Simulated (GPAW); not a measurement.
**HfB: relaxation of cell and atoms with LDA**

HfB:

```
Hf B
1.0
     0.00000    2.31000    2.31000
     2.31000    0.00000    2.31000
     2.31000    2.31000    0.00000
Hf B
1 1
Direct
  0.50000 0.50000 0.50000
  0.00000 0.00000 0.00000
```

- Program: GPAW 26.7.0
- Task: relaxation of cell and atoms
- Functional: LDA
- Potentials or basis: the program's PAW data sets (release 1.2.1) made for this functional
- Cutoff: 800 eV
- Basis: pw
- k mesh: 10 × 10 × 10
- Occupations: fermi-dirac, width 0.05 eV
- Spin: no spin polarisation
- Target pressure: 10 GPa
- Maxiter: 150
- Optimizer: BFGS
- Fmax: 0.02 eV/Å
- Max steps: 60
- Target pressure: 10 GPa
- Convergence: density=1e-05 forces=0.0001

* Relaxed volume: 12.82 Å³/atom
* Relaxed cell: a = 3.310 Å, b = 3.310 Å, c = 3.310 Å, α = 60.00°, β = 60.00°, γ = 60.00°
* Space group after relaxing (to 0.05 Å): Fm-3m (No. 225)
* Energy change on relaxing (the enthalpy is what falls): -45.4 meV/atom
* Ionic steps: 3
* Pressure after relaxing: 10.2 GPa
* Band gap on the k mesh: none (metal or under the smearing width)

Step by step:
| step | energy change (eV) | largest force (eV/Å) | pressure (GPa) | volume (Å³) |
| --- | --- | --- | --- | --- |
| 1 | 0.0000 | 0.0000 | 19.78 | 24.65 |
| 2 | -0.0442 | 0.0000 | 15.64 | 25.05 |
| 3 | -0.0908 | 0.0000 | 10.18 | 25.63 |

Final structure:
```xyz
2
Lattice="0.0000 2.3402 2.3402 2.3402 0.0000 2.3402 2.3402 2.3402 0.0000" Properties=species:S:1:pos:R:3 pbc="T T T"
Hf    2.3402    2.3402    2.3402
B     0.0000    0.0000    0.0000
```

Levels at points of the mesh, in eV from the Fermi level:
| k point | band 5 | band 6 | band 7 | band 8 | band 9 | band 10 | band 11 | band 12 |
| --- | --- | --- | --- | --- | --- | --- | --- | --- |
| (0.00, 0.00, 0.00) | -9.29 | 2.10 | 2.10 | 2.10 | 3.90 | 3.90 | 3.90 | 4.04 |
| (0.50, 0.50, 0.00) | -6.48 | -1.01 | -0.94 | 2.30 | 2.30 | 5.95 | 7.43 | 7.43 |
| (0.50, 0.50, 0.50) | -4.85 | -4.01 | -1.29 | -1.29 | 6.16 | 6.16 | 7.16 | 8.44 |

Wall time 68 s on 1 thread of Arm Neoverse V1, with other jobs on the host, peak memory 0.22 GiB.

Caveat: the real-space grid changes only in steps as the cell moves. The run has no spin-orbit coupling, so splittings on Hf are missing.
